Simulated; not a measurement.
# CoW3: a relaxation, part 2 of 2

The task: find the equilibrium cell of CoW3.

DFT PBEsol, scalar-relativistic, plane waves, PAW. Earlier steps stand in the parts before.

### 4 The relaxation

input.yaml reads:

```yaml
crystal:
  lattice:
    - [3.8590025467, 0.0, 0.0]
    - [0.0, 3.8590025467, 0.0]
    - [0.0, 0.0, 3.8590025467]
  atoms:
    - { symbol: Co, position: [0.0, 0.0, 0.0], spin: 0.28 }
    - { symbol: W, position: [0.0, 0.5, 0.5] }
    - { symbol: W, position: [0.5, 0.0, 0.5] }
    - { symbol: W, position: [0.5, 0.5, 0.0] }
basis:
  ecutwfc: 420
kpoints:
  mp_grid: { grid: [12, 12, 12] }
hamiltonian:
  xc: pbesol
scf:
  occupations: { method: gaussian, width: 0.1 }
output:
  forces: true
  stress: true
  eigenvalues: true
  populations: true
  write_density: true
  write_potential: true
  elf: true
  volumetric_format: npy
magnetization:
  spin_polarized: true
relax:
  adjacent_minimum: "off"
  f_tol: 0.005
  max_steps: 80
  cell: { stress_tol: 0.05 }
```

On the command line:

```
$ dft run input.yaml --threads 1 --pin off --max-ram 2560MiB --backend cpu --events-out ev --progress --plain --runs-dir out
```

Standard output, shortened:

```text
Warning: RAYON_NUM_THREADS=1 ignored (pool sized by the plan → 1); use --threads N
[...]
Pseudopotentials: kind: paw
Pseudopotential: Co, paw, valence charge 17, recommended cutoff 420 eV (normal), Co.paw
Pseudopotential: W, paw, valence charge 14, recommended cutoff 420 eV (normal), W.paw
Functional definition: PBEsol
[...]
Crystal: 4 atoms, lattice volume = 57.468 Å³
Basis set: ecut = 420 eV, 1141 PW (Γ), exchange–correlation on 54×54×54 points (8 copies of the dense FFT grid, shifted against one another)
Bands: 36, of which v1, the nominal top of the filled ones, is band 30 counted from 1 (29 counted from 0)
Symmetry: 48 space group operations
Space group: Pm-3m (ITA 221), of the structure as read, at distance tolerance 3.9e-5 Å
Magnetic group: BNS 221.92 (UNI 1594), of the structure as read, at distance tolerance 3.9e-5 Å
k-points: 84 of 1728
[...]
Starting moments: Σ|m| = 0.28 μB on 1 of 4 sites
[...]
WARN: the starting moments were not kept: the SCF closed with an absolute magnetisation of 8.2e-8 μB, where they sum to 0.28 μB in size (1 site). That is at most 0.1 of that sum. Measured as dr2_m measures the in/out step, that magnetisation stands 9.8e-15 eV from none, at or under the [...]
       -0.000755       0.000000       0.000000
        0.000000      -0.000755      -0.000000
        0.000000      -0.000000      -0.000755
  P = ⅓ Tr σ = -0.0008 GPa (-0.008 kbar)
--- Band table (eV; the first three rows and the last of 168) ---
[...]
--- Relaxed structure (3 steps of the walk, 2 accepted, 1 SCFs on fresh bases) ---
  F+E_penalty+E_count = -35861.69965115 eV   max|allowed force component| = 6.640e-30 eV/Å   (the final SCF, on the basis selected at the relaxed cell)
  cell:  # Å, volume = 57.4340 Å³
    - [3.85824498491898, -5.617295671129437e-35, 3.209883240645393e-35]
    - [8.024708101613482e-36, 3.85824498491898, 0.0]
    - [3.209883240645393e-35, 0.0, 3.85824498491898]
  atoms:
    - { symbol: Co, position: [-9.279060925548253e-48, 2.3936431049981163e-48, -3.5461379333305426e-48] }
    - { symbol: W, position: [-6.442031142499715e-48, 0.5, 0.5] }
    - { symbol: W, position: [0.5, 3.222017858016142e-48, 0.5] }
    - { symbol: W, position: [0.5, 0.5, -7.09619030529478e-49] }
--- Löwdin populations: 4 sites ---
  site symbol       q [e]    m [muB]
     0     Co     16.6706    -0.0000
     1      W     13.9186    -0.0000
     2      W     13.9186    -0.0000
     3      W     13.9186    -0.0000
  spilling = 0.009725 (of n_electrons = 59.000000)
```

Wall time 66 s (1 thread of Intel Xeon 6975P-C (Granite Rapids), shared host); peak memory 0.59 GiB.

Relaxation path:

```
step  energy from step 1 (eV/cell)  largest force component (eV/Å)  pressure (GPa)  volume (Å³)
   1                        0.0000                          0.0000           -0.18        57.47
   2                        0.0000                          0.0000            0.27        57.38
   3                        0.0000                          0.0000            0.00        57.43
   4                        0.0000                          0.0000            0.00        57.43
```

Step 1 is the start. Step 4 repeats the geometry before it on a plane-wave basis chosen anew for that cell, so its energy need not be comparable with the rows above. Step 2 was tried and not accepted.

|  | before | after | change |
| --- | --- | --- | --- |
| a (Å) | 3.859 | 3.858 | 0.0 % |
| b (Å) | 3.859 | 3.858 | 0.0 % |
| c (Å) | 3.859 | 3.858 | 0.0 % |
| volume (Å³/atom) | 14.37 | 14.36 | -0.1 % |
| shortest distance (Å) | 2.729 | 2.728 | 0.0 % |
| space group (0.01 Å) | Pm-3m | Pm-3m | same |

The run keeps the 48 symmetry operations of the start, so it could not have lowered the symmetry.

By site:

```
atom  Löwdin electrons
 Co1             16.67
  W2             13.92
  W3             13.92
  W4             13.92
```

The Löwdin counts miss 0.57 of the 59 electrons, which the atomic orbitals do not span, so they are no charges.

Density in a lattice plane of the grid's cell (edges 3.86 and 3.86 Å, at 0.000 of the third edge), which holds Co and W.

Ten even steps from ' ' (0.19 e/Å³) to '@' (56.78 e/Å³):
```
**++::..                                  ..::++
::::..                                      ..::
                                                
                                                
                                                
                                                
                                                
                                                
                                                
                                                
                                                
                                                
                                                
                                                
                                                
                                                
                                                
::::..                                      ..::
**++::..                                  ..::++
@@##==..                                  ..==##
```
Columns run along the first of these edges and rows up along the second, over one cell in 24 and 20 even steps from the bottom left corner. Atoms in the plane (fractional): Co at (1.00, 1.00), W at (0.50, 0.50).

ELF in the same plane.

Ten even steps from '0' (0.00) to '9' (0.98):
```
998531123333333332113589
875321123333333332112357
443211233322222333211234
211122332211111223322111
111223322112221122332211
222333212345554321233322
333332123567776532123333
333321135666566653112333
333321246652125664212333
333221246640004664212233
333321246652125664212333
333321135666566653112333
333332123567776532123333
222333212345554321233322
111223322112221122332211
211122332211111223322111
443211233322222333211234
875321123333333332112357
998531123333333332113589
998631123333333332113689
```
Columns run along the first of these edges and rows up along the second, over one cell in 24 and 20 even steps from the bottom left corner. Atoms in the plane (fractional): Co at (1.00, 1.00), W at (0.50, 0.50).

Both are smooth fields of the valence electrons: close to the nuclei they are not physical.

Outside the cores ELF peaks at 0.49 between the atoms, 1.7 Å from W.

### 5 Outcome

The summary covers parts 1 to 2. Changes of volume or cell count from the first structure of part 1.

| quantity | value |
| --- | --- |
| relaxed cell | a = 3.858 Å, b = 3.858 Å, c = 3.858 Å, α = 90.00°, β = 90.00°, γ = 90.00° |
| space group (0.01 Å) | Pm-3m (No. 221) |
| volume | 14.36 Å³/atom |
| formation energy (elements from runs with the same settings, not shown) | +0.25 eV/atom |
| gap on the mesh | none (metal) |

Relaxation lowered the volume by 3.7 %. The runs treat W without spin-orbit coupling.
